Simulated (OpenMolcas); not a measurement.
# Yb³⁺ among point charges: CASSCF levels and susceptibility

Aim: the splitting of the states of Yb³⁺ in the field of 6 point charges, its lowest levels with spin-orbit coupling and its magnetic susceptibility.

Method: state-averaged CASSCF, spin-orbit coupling by RASSI with atomic mean-field integrals. Code: OpenMolcas 26.06.

### Step 1. The system

| Item | Value |
| --- | --- |
| Species | Yb³⁺ (ytterbium, Z = 70, 67 electrons) |
| Basis | ANO-RCC-VTZP [8s7p5d3f2g1h], 104 functions |
| Scalar Hamiltonian | DKH2, point nucleus |
| Inactive shells | 1s 2s 2p 3s 3p 3d 4s 4p 4d 5s 5p |
| Active space | 13 electrons in 7 orbitals (4f) |
| Some configurations of this space | 4f13 |
| Orbitals | optimised for the highest spin of each parity, averaged over all roots |

The outer shells:

4f13
```
4f [↑↓][↑↓][↑↓][↑↓][↑↓][↑↓][↑ ]
```

The ion sits among 6 point charges of -1 e arranged as a trigonal prism (D3h), 2.41 Å from the ion, with a polar angle of 43.2° against the regular 49.1°.

The work runs as a chain of OpenMolcas steps in one folder; each step below is one input file. Labels, J, g values, rates, χT and fits are worked out afterwards by a script from the matrices that RASSI stores.

### Step 2. One- and two-electron integrals

Contents of a.inp:

```
&GATEWAY
Coord
1

Yb 0.0 0.0 0.0
Basis=ANO-RCC-VTZP
Group=NoSym
NoMove
AngMom=0.0 0.0 0.0
AMFI
XField
6 Angstrom 0
1.650004 0.000000 1.756584 -1.000000
-0.825002 1.428945 1.756584 -1.000000
-0.825002 -1.428945 1.756584 -1.000000
1.650004 0.000000 -1.756584 -1.000000
-0.825002 1.428945 -1.756584 -1.000000
-0.825002 -1.428945 -1.756584 -1.000000
&SEWARD
```

Started as:

```bash
$ OMP_NUM_THREADS=1 MOLCAS_MEM=2252 MOLCAS_PROJECT=a pymolcas a.inp > a.log
```

The program printed:

```text
Basis set label: YB.ANO-RCC...8S7P5D3F2G1H.

      Electronic valence basis set:
      ------------------
      Associated Effective Charge  70.000000 au
      Associated Actual Charge     70.000000 au
      Nuclear Model: Point charge

      Shell  nPrim  nBasis  Cartesian Spherical Contaminant
         s      25       8        X
         p      22       7        X
         d      15       5                 X
         f      11       3                 X
         g       4       2                 X
         h       2       1                 X
                  Relativistic Douglas-Kroll-Hess integrals:
                    - DKH order of Hamiltonian: 2
                    - DKH order of Properties : 0
                  Atomic mean-field integrals
```

### Step 3. Reference wave functions, doublets, 7 roots

Contents of a.inp:

```
&RASSCF
FileOrb=start.orb
Symmetry=1
Spin=2
nActEl=13 0 0
Inactive=27
Ras2=7
CIRoot=7 7 1
SDav=7
CIMx=300
Iter=120 100
PrWF=0.3
OrbListing=Nothing
MaxOrb=0
>>> COPY $Project.JobIph JOB001
```

start.orb holds the contracted functions of the basis, ordered by shell, or the orbitals of the step before.

The program printed, shortened:

```text
[...]
      Number of active orbitals                  7
[...]
      Spin quantum number                      0.5
[...]
      Active orbitals                            7
[...]
      Number of CSFs                             7
      Number of root(s) required                 7
[...]
      Convergence after 17 iterations
[...]
      Natural orbitals and occupation numbers for root  1
      sym 1:   2.000000   2.000000   2.000000   1.000000   2.000000   2.000000   2.000000
      Natural orbitals and occupation numbers for root  2
      sym 1:   2.000000   2.000000   2.000000   2.000000   1.000000   2.000000   2.000000
      Natural orbitals and occupation numbers for root  3
      sym 1:   2.000000   2.000000   1.000000   2.000000   2.000000   2.000000   2.000000
::    RASSCF root number  1 Total energy: -14049.02764836
::    RASSCF root number  2 Total energy: -14049.02722833
::    RASSCF root number  3 Total energy: -14049.02722833
::    RASSCF root number  4 Total energy: -14049.02540473
::    RASSCF root number  5 Total energy: -14049.02540473
::    RASSCF root number  6 Total energy: -14049.02142077
::    RASSCF root number  7 Total energy: -14049.02140484
```

### Step 4. RASSI: spin-orbit coupling between the states

Contents of a.inp:

```
&RASSI
NrOfJobIphs=1 7
1 2 3 4 5 6 7
IphNames
JOB001
EJob
SpinOrbit
DIPRint=1.0
SOCoupling=1000.0
Subsets=2
Property=9
'ANGMOM' 1 'ANGMOM' 2 'ANGMOM' 3 'MLTPL  1' 1 'MLTPL  1' 2 'MLTPL  1' 3
'AMFI' 1 'AMFI' 2 'AMFI' 3
SOProperty=3
'ANGMOM' 1 'ANGMOM' 2 'ANGMOM' 3
```

The program printed:

```text
SPIN-FREE ENERGIES:
  (Shifted by EMIN (a.u.) =     -14049.0276483610)

 SF State       Relative EMIN(au)   Rel lowest level(eV)    D:o, cm**(-1)      L_eff

     1             0.0000000000        0.0000000000              0.0000         3.0
     2             0.0004200341        0.0114297106             92.1868         3.0
     3             0.0004200348        0.0114297297             92.1870         3.0
     4             0.0022436316        0.0610523262            492.4202         3.0
     5             0.0022436316        0.0610523262            492.4202         3.0
     6             0.0062275878        0.1694612978           1366.7975         3.0
     7             0.0062435183        0.1698947886           1370.2939         3.0
     Dipole printing threshold changed to   1.00000000E+00

++ Dipole transition strengths (spin-free states):
   -----------------------------------------------
     for osc. strength at least  1.00000000E+00

  ( Max oscillator strength is only    2.4483743833951661E-009 )
--
Eigenvalues of complex Hamiltonian:
   -----------------------------------
  (Shifted by EMIN (a.u.) =     -14049.0276483610)

 SO State       Relative EMIN(au)   Rel lowest level(eV)    D:o, cm**(-1)     J-value

     1            -0.0199673055        0.0000000000              0.0000         3.5
     2            -0.0199673055        0.0000000000              0.0000         3.5
     3            -0.0192131739        0.0205209673            165.5128         3.2
     4            -0.0192131739        0.0205209673            165.5128         3.2
     5            -0.0173401682        0.0714880481            576.5900         2.6
     6            -0.0173401682        0.0714880481            576.5900         2.6
     7            -0.0138333301        0.1669139756           1346.2520         1.4
     8            -0.0138333301        0.1669139756           1346.2520         1.4
     9             0.0271064755        1.2809428369          10331.5007         2.5
    10             0.0271064755        1.2809428369          10331.5007         2.5
    11             0.0285728291        1.3208443517          10653.3282         2.1
    12             0.0285728291        1.3208443517          10653.3282         2.1
    13             0.0324731115        1.4269764440          11509.3412         1.2
    14             0.0324731115        1.4269764440          11509.3412         1.2
Weights of the five most important spin-orbit-free states for each spin-orbit state.

 SO State  Total energy (au)           Spin-free states, spin, and weights
 -------------------------------------------------------------------------------------------------------
    1        -0.019967       1 0.5  0.5758    2 0.5  0.2121    3 0.5  0.2121    4 0.5  0.0000    5 0.5  0.0000
    2        -0.019967       1 0.5  0.5758    2 0.5  0.2121    3 0.5  0.2121    4 0.5  0.0000    5 0.5  0.0000
    3        -0.019213       3 0.5  0.3649    2 0.5  0.3649    4 0.5  0.1351    5 0.5  0.1351    1 0.5  0.0000
    4        -0.019213       3 0.5  0.3649    2 0.5  0.3649    4 0.5  0.1351    5 0.5  0.1351    1 0.5  0.0000
    5        -0.017340       5 0.5  0.4381    4 0.5  0.4381    6 0.5  0.0622    7 0.5  0.0616    1 0.5  0.0000
    6        -0.017340       5 0.5  0.4381    4 0.5  0.4381    6 0.5  0.0622    7 0.5  0.0616    1 0.5  0.0000
    7        -0.013833       7 0.5  0.5001    6 0.5  0.4999    5 0.5  0.0000    4 0.5  0.0000    3 0.5  0.0000
    8        -0.013833       7 0.5  0.5001    6 0.5  0.4999    5 0.5  0.0000    4 0.5  0.0000    3 0.5  0.0000
    9         0.027106       1 0.5  0.4242    2 0.5  0.2879    3 0.5  0.2879    4 0.5  0.0000    6 0.5  0.0000
   10         0.027106       1 0.5  0.4242    2 0.5  0.2879    3 0.5  0.2879    4 0.5  0.0000    6 0.5  0.0000
   11         0.028573       4 0.5  0.3649    5 0.5  0.3649    3 0.5  0.1351    2 0.5  0.1351    6 0.5  0.0000
   12         0.028573       4 0.5  0.3649    5 0.5  0.3649    3 0.5  0.1351    2 0.5  0.1351    6 0.5  0.0000
```

These steps took 9.4 s in all on 1 thread of Intel Xeon Platinum 8488C (Sapphire Rapids), shared host.

States without spin-orbit coupling:

```tsv
state	degeneracy	E (cm-1)	free-ion L (%)
2A2	1	0	F (100)
2E	2	92	F (100)
2E	2	492	F (100)
2A1	1	1367	F (100)
2A2	1	1370	F (100)
```

With spin-orbit coupling:

```tsv
E (cm-1)	Degeneracy	Label	2S+1	J	abs mJ (%)	g
0.0	2	E1/2	2	3.50	1/2 (100)	1.15 4.58 4.58
165.5	2	E3/2	2	3.50	3/2 (100)	0.00 0.00 3.46
576.6	2	E1/2	2	3.50	5/2 (100)	0.00 0.00 5.75
1346	2	E1/2	2	3.50	7/2 (100)	0.00 0.00 8.00
10332	2	E1/2	2	2.50	1/2 (100)	0.85 2.57 2.57
10653	2	E3/2	2	2.50	3/2 (100)	0.00 0.00 2.54
11509	2	E1/2	2	2.50	5/2 (100)	0.00 0.00 4.25
```

Labels of spin-orbit levels are those of the rotation subgroup (D3 for D3h). Principal g values are given for doublets only; a zero marks a field direction without first-order Zeeman splitting.

Powder χT (cm³ K/mol): 1.37 at 2 K, 1.40 at 5 K, 1.45 at 10 K, 1.56 at 20 K, 1.85 at 50 K, 2.15 at 100 K, 2.29 at 150 K, 2.36 at 200 K, 2.40 at 250 K, 2.43 at 300 K.

Stevens parameters of the J = 7/2 multiplet, 1346 cm⁻¹ wide (cm⁻¹): B20 = 3.771e+01, B40 = 7.746e-02, B60 = -2.831e-04, B66 = 6.529e-04.

Orbitals of the lowest block (energies include the constant potential of the surroundings):

```tsv
shell	space	energy (hartree)	mean occupation	⟨r²⟩ (bohr²)
1s	inactive	-2261.5503	2.000	0.000497
2s	inactive	-388.1936	2.000	0.00812
2p	inactive	-343.1023	6.000	0.00664
3s	inactive	-89.5755	2.000	0.0534
3p	inactive	-75.6329	6.000	0.0538
3d	inactive	-58.1000	10.000	0.0451
4s	inactive	-18.6289	2.000	0.269
4p	inactive	-13.9336	6.000	0.305
4d	inactive	-7.5257	10.000	0.365
4f	RAS2		13.000	0.665
5s	inactive	-2.2762	2.000	1.65
5p	inactive	-1.0454	6.000	2.23
```

### Step 5. Results

| quantity | value |
| --- | --- |
| method | CASSCF |
| spin-free ground state | 2A2, 1-fold in its orbital part |
| first state of the same spin within the active space | 2E at 92.2 cm⁻¹ |
| lowest level | 2-fold E1/2, g = 1.15, 4.58, 4.58 |
| next level | 165.5 cm⁻¹ |
| χT at 300 K | 2.43 cm³ K/mol |
| effective moment at 300 K | 4.41 μB |

What this shows: The spin-free ground state (2A2) comes to 100 % from free-ion F terms and keeps the highest spin of the shell. Point charges carry no covalency, so the field is a model and not that of real ligands.
